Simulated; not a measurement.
**Sb: stress in a strained cell**

Aim: deform Sb (zz strain of +1 %) and compute stress, forces and field gradients with LAPW, PAW and all-electron datasets made for the crystal.

Program: an electronic-structure code. Level of theory: DFT PBEsol, scalar-relativistic. These are calculated values, not measurements.

## 1. The system as given

The structure is cubic, space group Pm-3m (No. 221). Conventional cell: a = 3.160 Å, b = 3.160 Å, c = 3.160 Å, α = 90.00°, β = 90.00°, γ = 90.00°. Sb (site symmetry m-3m) is surrounded by 6 Sb at 3.16 Å.

As a file:

```cif
data_structure
_symmetry_space_group_name_H-M 'Pm-3m'
_symmetry_Int_Tables_number 221
_cell_length_a 3.1600
_cell_length_b 3.1600
_cell_length_c 3.1600
_cell_angle_alpha 90.000
_cell_angle_beta 90.000
_cell_angle_gamma 90.000
_cell_volume 31.55
loop_
_atom_site_label
_atom_site_type_symbol
_atom_site_symmetry_multiplicity
_atom_site_Wyckoff_symbol
_atom_site_fract_x
_atom_site_fract_y
_atom_site_fract_z
_atom_site_occupancy
Sb1 Sb 1 a 0.00000 0.00000 0.00000 1
```

The file gives the conventional cell by its symmetry; the runs use the cell typed in the input.

## 2. The deformed structure

Space group Pm-3m before, P4/mmm after.

## 3. Full-potential LAPW

Contents of input.yaml:

```yaml
crystal:
  lattice:
    - [3.16, 0.0, 0.0]
    - [0.0, 3.16, 0.0]
    - [0.0, 0.0, 3.1916]
  atoms:
    - { symbol: Sb, position: [0.0, 0.0, 0.0] }
kpoints:
  mp_grid: { grid: [13, 13, 13] }
  band_path:
    path:
      - [0.0, 0.0, 0.0]
      - [0.0, 0.5, 0.0]
      - [0.5, 0.5, 0.0]
      - [0.0, 0.0, 0.0]
      - [0.0, 0.0, 0.5]
      - [0.0, 0.5, 0.5]
      - [0.5, 0.5, 0.5]
      - [0.0, 0.0, 0.5]
      - [0.0, 0.5, 0.0]
    npoints: 5
scf:
  occupations: { method: fermi_dirac, width: 0.05 }
hamiltonian:
  xc: pbesol
  pseudopotentials: { kind: all_electron, lapw: { basis_error: 0.001 } }
output:
  forces: true
  stress: true
  eigenvalues: true
```

Run with:

```sh
$ dft run input.yaml --threads 1 --pin off --max-ram 3072MiB --backend cpu --events-out ev --progress --plain --runs-dir out
```

Output, cut to the lines that bear on the results:

```text
LAPW: plane waves up to 6.955 Å⁻¹, error target 1.0e-3 eV per atom; small_component_spin mean_spin; Sb in spheres of 1.580 Å, 23 of its electrons in bands, Dirac shells []
[...]
Pseudopotentials: kind: all_electron
Pseudopotential: Sb, LAPW, valence charge 23, Koelling and Harmon's equation, gaussian nucleus
Functional definition: PBEsol
[...]
Crystal: 1 atoms, lattice volume = 31.870 Å³
Basis set: ecut = 184.29073721544847 eV, 179 PW (Γ), exchange–correlation at level 2
Bands: 16, of which v1, the nominal top of the filled ones, is band 12 counted from 1 (11 counted from 0)
Symmetry: 16 space group operations
Space group: P4/mmm (ITA 123), of the structure as read, at distance tolerance 3.2e-5 Å
k-points: 196 of 2197
[...]
SCF iter   1: F=—  HF=-176291.744951 eV  |F-HF|=—  |Δ(HF+E_count)|=         —  Δρ=8.06e-3  dr2=1.34e-2  ethr=5.81e-5  ⟨swp⟩=3.2  Hψ=21968  notcnv=0
[...]
SCF iter   6: F=-176291.740977 eV  HF=-176291.740977 eV  |F-HF|=4.95e-10  |Δ(HF+E_count)|=   3.81e-7  Δρ=1.03e-6  dr2=2.82e-10  ethr=7.69e-10  ⟨swp⟩=3.0  Hψ=9223  notcnv=0
[...]
NSCF: frozen V_eff on 41 k-points
SCF converged after 6 iterations
Free energy (F): -176291.740977 eV
[...]
E sigma→0 (E₀):  -176291.739476 eV
Entropy (-TS):   -0.003001 eV (-3.001 meV/atom)
Fermi energy:    11.380884 eV
[...]
--- Forces (eV/Å), atoms counted from 1 ---
  atom   1  Sb    -0.00000000     0.00000000    -0.00000000
[...]
--- Stress (GPa, compression-positive) ---
       -4.839470       0.000000       0.000000
        0.000000      -4.839470       0.000000
        0.000000       0.000000      -6.120271
  P = ⅓ Tr σ = -5.2664 GPa (-52.664 kbar)
--- Band table (eV; the first three rows and the last of 196) ---
  k-point 0: bands = ["-132.6733", "-85.6955", "-85.6953", "-85.6953", "-17.6958", "-17.6879", "-17.5516", "-17.5516", "-17.5503", "-0.5772", "14.2531", "14.5127", "14.5127", "18.3004", "18.4574", "19.1004"]
[...]
```

Run time: 15 s. Hardware: 1 thread of Arm Neoverse V2, shared host; peak memory 0.33 GiB.

Result: pressure -5.27 GPa; no gap.

## 4. PAW with frozen cores

Contents of input.yaml:

```yaml
crystal:
  lattice:
    - [3.16, 0.0, 0.0]
    - [0.0, 3.16, 0.0]
    - [0.0, 0.0, 3.1916]
  atoms:
    - { symbol: Sb, position: [0.0, 0.0, 0.0] }
kpoints:
  mp_grid: { grid: [13, 13, 13] }
scf:
  occupations: { method: fermi_dirac, width: 0.05 }
hamiltonian:
  xc: pbesol
  pseudopotentials: { kind: paw }
output:
  forces: true
  stress: true
  eigenvalues: true
  efg: { contact_densities: true }
```

Run with:

```sh
$ dft run input.yaml --threads 1 --pin off --max-ram 3072MiB --backend cpu --events-out ev --progress --plain --runs-dir out
```

Output, cut to the lines that bear on the results:

```text
Sb: output.efg is read without spin–orbit coupling, which moves field gradients at and beside such atoms by some per cent and up to a factor of two; PAW files take it under magnetization.noncollinear and magnetization.spin_orbit
[...]
Pseudopotentials: kind: paw
Pseudopotential: Sb, paw, valence charge 15, recommended cutoff 420 eV (normal)
[... 1 set-up line as earlier in the session ...]
[...]
Crystal: 1 atoms, lattice volume = 31.870 Å³
Basis set: ecut = 420 eV, 619 PW (Γ), exchange–correlation on 48×48×48 points (8 copies of the dense FFT grid, shifted against one another)
Bands: 12, of which v1, the nominal top of the filled ones, is band 8 counted from 1 (7 counted from 0)
[... 2 set-up lines as earlier in the session ...]
k-points: 196 of 2197
[...]
SCF converged after 6 iterations
Free energy (F): -6408.013299 eV
[...]
E sigma→0 (E₀):  -6408.011800 eV
Entropy (-TS):   -0.002999 eV (-2.999 meV/atom)
Fermi energy:    8.880526 eV
[...]
--- Forces (eV/Å), atoms counted from 1 ---
  atom   1  Sb    -0.00000000    -0.00000000     0.00000000
[...]
--- Stress (GPa, compression-positive) ---
       -4.852210       0.000000       0.000000
        0.000000      -4.852210       0.000000
        0.000000       0.000000      -6.131525
  P = ⅓ Tr σ = -5.2786 GPa (-52.786 kbar)
--- PAW observables at the nuclei: V_zz in 10²¹ V/m², potentials from the cell's mean, atoms counted from 1 ---
  atom   1  Sb V_zz =    +0.381537   η = 0.0000   by run symmetry: allowed
            electrostatic potential = -8408.540997 V   contact ρ = 1348199.000293 e/Å³
--- Band table (eV; the first three rows and the last of 196) ---
  k-point 0: bands = ["-20.1975", "-20.1895", "-20.0535", "-20.0535", "-20.0522", "-3.0776", "11.7546", "12.0143", "12.0143", "15.7952", "15.9520", "16.5902"]
[...]
```

Wall time 4.4 s (1 thread of Arm Neoverse V2, shared host); peak memory 0.37 GiB.

Result: pressure -5.28 GPa; no gap; Vzz Sb 0.38 (η = 0.00) (10²¹ V/m²).

## 5. All-electron PAW on datasets made for the crystal

Edit input.yaml of step 4 so:

```diff
@@ -13,3 +13,3 @@
   xc: pbesol
-  pseudopotentials: { kind: paw }
+  pseudopotentials: { kind: all_electron, datasets: crystal }
 output:
```

Run with:

```sh
$ dft run input.yaml --threads 1 --pin off --max-ram 3072MiB --backend cpu --events-out ev --progress --plain --runs-dir out
```

Output, cut to the lines that bear on the results:

```text
[...]
Sb: output.efg is read without spin–orbit coupling, which moves field gradients at and beside such atoms by some per cent and up to a factor of two; PAW files take it under magnetization.noncollinear and magnetization.spin_orbit
[...]
[... 1 set-up line as earlier in the session ...]
Pseudopotential: Sb, paw, valence charge 15, recommended cutoff 140 eV (normal), Koelling and Harmon's equation, gaussian nucleus
[... 1 set-up line as earlier in the session ...]
[...]
Crystal: 1 atoms, lattice volume = 31.870 Å³
Basis set: ecut = 140 eV, 123 PW (Γ), exchange–correlation on 30×30×30 points (8 copies of the dense FFT grid, shifted against one another)
Bands: 7, of which v1, the nominal top of the filled ones, is band 3 counted from 1 (2 counted from 0)
[... 2 set-up lines as earlier in the session ...]
k-points: 196 of 2197
[...]
Fermi energy:    11.380943 eV
[...]
  The terms above E_closure are by the made datasets' own strengths, without shells solved beside the bands.
--- Forces (eV/Å), atoms counted from 1 ---
  atom   1  Sb    -0.00000000     0.00000000     0.00000000
[...]
--- Stress (GPa, compression-positive) ---
       -4.841411       0.000000       0.000000
        0.000000      -4.841411       0.000000
        0.000000       0.000000      -6.122262
  P = ⅓ Tr σ = -5.2684 GPa (-52.684 kbar)
  It holds what live shells' own plane waves past their cutoff add
--- PAW observables at the nuclei: V_zz in 10²¹ V/m², potentials from the cell's mean, atoms counted from 1 ---
  atom   1  Sb V_zz =    +0.399258   η = 0.0000   by run symmetry: allowed
            electrostatic potential = -8406.600976 V   contact ρ = 1348071.037487 e/Å³
--- Band table (eV; the first three rows and the last of 196) ---
  k-point 0: bands = ["-0.5771", "14.2531", "14.5128", "14.5128", "18.3003"]
[...]
```

It took 5 s on 1 thread of Arm Neoverse V2, shared host; peak memory 0.35 GiB.

In short: pressure -5.27 GPa; no gap; Vzz Sb 0.40 (η = 0.00) (10²¹ V/m²).

## 6. Side by side

Stress (GPa, compression positive):

| method | xx | yy | zz | yz | xz | xy |
| --- | --- | --- | --- | --- | --- | --- |
| LAPW | -4.84 | -4.84 | -6.12 | 0.00 | 0.00 | 0.00 |
| PAW | -4.85 | -4.85 | -6.13 | 0.00 | 0.00 | 0.00 |
| crystal datasets | -4.84 | -4.84 | -6.12 | 0.00 | 0.00 | 0.00 |

```
          method  pressure (GPa)  Vzz Sb (10²¹ V/m²)  SCF cycles, all passes
            LAPW           -5.27                   –                       6
             PAW           -5.28                0.38                       6
crystal datasets           -5.27                0.40                       6
```

## 7. Results

| quantity | value |
| --- | --- |
| pressure | LAPW -5.27, PAW -5.28, crystal datasets -5.27 GPa |
| largest shear or deviatoric stress (LAPW) | 0.85 GPa |

The largest part of the stress beyond the pressure is 0.85 GPa in size, in the zz component. No run of the undeformed cell stands beside it, so the pressure holds what the given cell had before the change. PAW: stress within 0.01 GPa of LAPW. Crystal datasets: stress within 0.01 GPa of LAPW. Spin-orbit coupling is left out, though the cell holds Sb; in elements this heavy it can shift bands and gaps by tenths of an eV.
